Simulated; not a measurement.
# CdPd: response to strain, part 2 of 2

Aim: deform CdPd (zz strain of +1 %) and compute stress, forces and field gradients with LAPW, PAW and all-electron datasets made for the crystal.

DFT PBEsol; a database cell (COD). «Crystal datasets» are all-electron PAW datasets made for this crystal. Earlier steps stand in the parts before.

### 5 All-electron PAW on datasets made for the crystal

input.yaml reads:

```yaml
crystal:
  lattice:
    - [3.0276, 0.0, 0.0]
    - [0.0, 3.0276, 0.0]
    - [0.0, 0.0, 3.66731]
  atoms:
    - { symbol: Cd, position: [0.0, 0.0, 0.0] }
    - { symbol: Pd, position: [0.5, 0.5, 0.5] }
kpoints:
  mp_grid: { grid: [11, 11, 9] }
scf:
  occupations: { method: fermi_dirac, width: 0.05 }
hamiltonian:
  xc: pbesol
  pseudopotentials: { kind: all_electron, datasets: crystal }
output:
  forces: true
  stress: true
  eigenvalues: true
  efg: { contact_densities: true }
```

Started as:

```sh
> dft run input.yaml --threads 1 --pin off --max-ram 3072MiB --backend cpu --events-out ev --progress --plain --runs-dir out
```

Output:

```text
hamiltonian.pseudopotentials.datasets: crystal makes datasets for this crystal and solves the spheres of its atoms anew in each pass: cutoff 260.0 eV, the density's 1040.0 eV; for an error of 0.50 meV an atom under PBE, 1.0 meV for the cell; an energy difference from a run of another recipe may be off by several times the error for the cell, under r2SCAN by more, where some 0.1 meV an atom stays at smaller errors; Pd in spheres of 1.376 Å, 10 of its electrons in bands, 8 on its site; Cd in spheres of 1.376 Å, 12 of its electrons in bands, 8 on its site; only band paths and densities of states list, in semicore columns, the levels of the semicore shells that are solved separately: 4s of Pd, 4p of Pd, 4s of Cd, 4p of Cd
Pd, Cd: output.efg is read without spin–orbit coupling, which moves field gradients at and beside such atoms by some per cent and up to a factor of two; PAW files take it under magnetization.noncollinear and magnetization.spin_orbit
Engine: dft
Pseudopotentials: kind: all_electron
Pseudopotential: Cd, paw, valence charge 20, recommended cutoff 260 eV (normal), Koelling and Harmon's equation, gaussian nucleus
Pseudopotential: Pd, paw, valence charge 18, recommended cutoff 260 eV (normal), Koelling and Harmon's equation, gaussian nucleus
Functional definition: PBEsol
  exchange = pbesol_x
  correlation = pbesol_c
Crystal: 2 atoms, lattice volume = 33.616 Å³
Basis set: ecut = 260 eV, 309 PW (Γ), exchange–correlation on 32×32×40 points (8 copies of the dense FFT grid, shifted against one another)
Bands: 15, of which v1, the nominal top of the filled ones, is band 11 counted from 1 (10 counted from 0)
Symmetry: 16 space group operations
Space group: P4/mmm (ITA 123), of the structure as read, at distance tolerance 3.2e-5 Å
k-points: 105 of 1089
Non-local potential: Cd, projectors of the file, l = 0: 1, l = 1: 1, l = 2: 2
Non-local potential: Pd, projectors of the file, l = 0: 1, l = 1: 1, l = 2: 2
PAW form: soft (Blöchl's): semilocal exchange-correlation on the pseudo side does not see the compensation charge
PAW one-centre angular grid: Cd, 590 points (default); XC on its mesh's 1869 points in the sphere
PAW one-centre angular grid: Pd, 590 points (default); XC on its mesh's 1877 points in the sphere
Initial density: superposition of atomic densities (neutral atoms: chi_scale 0, normalization atom)
Initial wavefunctions: pseudopotential atomic-orbital guess
Functional: x = pbesol(κ = 0.804, μ = 0.12345679012345678), c = pbesol(β = 0.046)
iter 1 solved again at ethr=4.05e-3 eV; its pass at ethr=1.00e-1 eV (dr2=8.92e-1 eV) is discarded
SCF iter   1: F=—  HF=-289406.697382 eV  |F-HF|=—  |Δ(HF+E_count)|=         —  Δρ=4.72e-2  dr2=8.73e-1  ethr=4.05e-3  ⟨swp⟩=3.1  Hψ=8519  notcnv=0
preconditioner: auto → none  [metal: Δε(μ)=0.155 eV  Ē_g=11.299 eV  σ=0.050 eV  W_gap=0.48  n_scr=6 (ndim 8)  ℏωp=30.0 eV  f_vac=0.000  D(μ)=0.36/eV (n_scr^D=0)  sad-step TF]
SCF iter   2: F=—  HF=-289406.515923 eV  |F-HF|=—  |Δ(HF+E_count)|=   1.81e-1  Δρ=2.38e-2  dr2=2.54e-1  ethr=3.97e-3  ⟨swp⟩=2.0  Hψ=3153  notcnv=0  defer=1
SCF iter   3: F=—  HF=-289406.425593 eV  |F-HF|=—  |Δ(HF+E_count)|=   9.03e-2  Δρ=1.08e-2  dr2=4.98e-2  ethr=1.15e-3  ⟨swp⟩=3.3  Hψ=3731  notcnv=0  defer=1
SCF iter   4: F=—  HF=-289406.430905 eV  |F-HF|=—  |Δ(HF+E_count)|=   5.31e-3  Δρ=1.20e-2  dr2=6.57e-2  ethr=2.26e-4  ⟨swp⟩=3.0  Hψ=4496  notcnv=0  defer=2
iter 5 solved again at ethr=1.72e-5 eV; its pass at ethr=2.26e-4 eV (dr2=3.78e-3 eV) is discarded
SCF iter   5: F=—  HF=-289406.422578 eV  |F-HF|=—  |Δ(HF+E_count)|=   8.33e-3  Δρ=3.44e-3  dr2=3.82e-3  ethr=1.72e-5  ⟨swp⟩=2.0  Hψ=5985  notcnv=0
SCF iter   6: F=—  HF=-289406.423320 eV  |F-HF|=—  |Δ(HF+E_count)|=   7.42e-4  Δρ=1.46e-3  dr2=5.32e-4  ethr=1.72e-5  ⟨swp⟩=2.0  Hψ=2752  notcnv=0
SCF iter   7: F=—  HF=-289406.423635 eV  |F-HF|=—  |Δ(HF+E_count)|=   3.16e-4  Δρ=2.76e-4  dr2=2.78e-5  ethr=2.42e-6  ⟨swp⟩=3.0  Hψ=3751  notcnv=0
SCF iter   8: F=—  HF=-289406.423618 eV  |F-HF|=—  |Δ(HF+E_count)|=   1.72e-5  Δρ=3.72e-5  dr2=3.40e-7  ethr=1.27e-7  ⟨swp⟩=3.0  Hψ=3456  notcnv=0
SCF iter   9: F=-289406.423618 eV  HF=-289406.423618 eV  |F-HF|=4.37e-9  |Δ(HF+E_count)|=   1.82e-7  Δρ=7.99e-6  dr2=1.36e-8  ethr=1.55e-9  ⟨swp⟩=3.0  Hψ=3243  notcnv=0
SCF 1 converged in 9 iterations: F = -289406.423625 eV  dr2 = 1.36e-8
  Residual-converged pass: ⟨swp⟩=3.0  Hψ=3560  notcnv=0  max |occ|·‖R‖ = 5.0e-6 eV (tolerance 5.3e-6 eV)  dr2=1.43e-8  dr2_onsite=1.97e-8  max |Δocc| = 4.7e-10
SCF converged after 9 iterations
Free energy (F): -289406.423625 eV
Harris-Foulkes:  -289406.423625 eV  (|F-HF|=4.37e-9)
Internal energy: -289406.420266 eV  (E = F + TS)
E sigma→0 (E₀):  -289406.421946 eV
Entropy (-TS):   -0.003359 eV (-1.679 meV/atom)
Past the cutoff: the bands carry plane waves up to 1.75 times it, of which those up to 1.5 times it add -0.000323 eV an atom, each by itself; the spheres take 0.000490 eV an atom off the energy for waves past 1.75 times it
By the cutoff:   a pressure is off by up to 0.010 GPa (1.2 times the spheres' own share and the shells' term, over an atom's volume, and 0.004 GPa: a bound that held against runs at twice the plane waves)
Past the cutoffs: a stress includes 0.0019 GPa for waves and charges beyond them, in addition to the slope of what the spheres take
In the spheres:  the bands' charges fall short by 2.6e-7 e at most (sound up to 1e-3), those of shells solved beside the bands by 4.6e-7 e (sound up to 5e-4)
Fermi energy:    19.495368 eV
--- Per-component energies (eV) ---
  The terms above E_closure are by the made datasets' own strengths, without shells solved beside the bands.
--- Forces (eV/Å), atoms counted from 1 ---
  atom   1  Cd    -0.00000000     0.00000000     0.00000000
  atom   2  Pd     0.00000000    -0.00000000    -0.00000000
  max |Σ_I F_I| component: 2.77e-29 eV/Å
--- Stress (GPa, compression-positive) ---
       -2.752411      -0.000000      -0.000000
       -0.000000      -2.752411      -0.000000
       -0.000000      -0.000000      -2.516788
  P = ⅓ Tr σ = -2.6739 GPa (-26.739 kbar)
  It holds what live shells' own plane waves past their cutoff add
--- PAW observables at the nuclei: V_zz in 10²¹ V/m², potentials from the cell's mean, atoms counted from 1 ---
  atom   1  Cd V_zz =    -4.009008   η = 0.0000   by run symmetry: allowed
            electrostatic potential = -7712.654389 V   contact ρ = 1034373.762658 e/Å³
  atom   2  Pd V_zz =    +3.771756   η = 0.0000   by run symmetry: allowed
            electrostatic potential = -7251.658680 V   contact ρ = 864331.554699 e/Å³
--- Band table (eV; the first three rows and the last of 105) ---
  k-point 0: bands = ["10.1904", "10.3523", "10.9396", "11.2367", "11.2367", "11.4908", "16.0000", "16.3905", "17.8080", "17.8080", "18.0967", "22.4267", "27.6596"]
  k-point 1: bands = ["10.2053", "10.3870", "11.1120", "11.2410", "11.2410", "11.4958", "15.9706", "16.3502", "17.7238", "17.7238", "18.0851", "21.5319", "27.9692"]
  k-point 2: bands = ["10.2437", "10.4760", "11.2522", "11.2522", "11.5086", "11.6224", "15.8957", "16.1859", "17.5209", "17.5209", "18.0556", "19.8796", "28.8434"]
  k-point 104: bands = ["10.4333", "10.7125", "10.7243", "11.5771", "11.8845", "15.2616", "15.4660", "15.5713", "17.8524", "18.6101", "22.9513", "23.9344", "24.3991"]
```

Wall time 16 s (1 thread of Intel Xeon Platinum 8488C (Sapphire Rapids), shared host); peak memory 0.63 GiB.

In short: pressure -2.67 GPa; no gap; Vzz Cd1 -4.01 (η = 0.00), Pd2 3.77 (η = 0.00) (10²¹ V/m²).

### 6 Stress and forces compared

Stress (GPa, compression positive):

```
          method     xx     yy     zz    yz    xz    xy
            LAPW  -2.75  -2.75  -2.52  0.00  0.00  0.00
             PAW  -2.72  -2.72  -2.50  0.00  0.00  0.00
crystal datasets  -2.75  -2.75  -2.52  0.00  0.00  0.00
```

| method | pressure (GPa) | Vzz Cd1 (10²¹ V/m²) | Vzz Pd2 (10²¹ V/m²) | SCF cycles, all passes |
| --- | --- | --- | --- | --- |
| LAPW | -2.67 | – | – | 11 |
| PAW | -2.65 | -3.92 | 3.83 | 7 |
| crystal datasets | -2.67 | -4.01 | 3.77 | 9 |

### 7 Outcome

What follows sums up all 2 parts.

| quantity | value |
| --- | --- |
| pressure | LAPW -2.67, PAW -2.65, crystal datasets -2.67 GPa |
| largest shear or deviatoric stress (LAPW) | 0.16 GPa |

In words: The largest part of the stress beyond the pressure is 0.16 GPa in size, in the zz component; the atoms are carried along and not relaxed. No run of the undeformed cell stands beside it, so the pressure holds what the given cell had before the change. PAW: stress within 0.03 GPa of LAPW. Crystal datasets: stress within 0.01 GPa of LAPW.
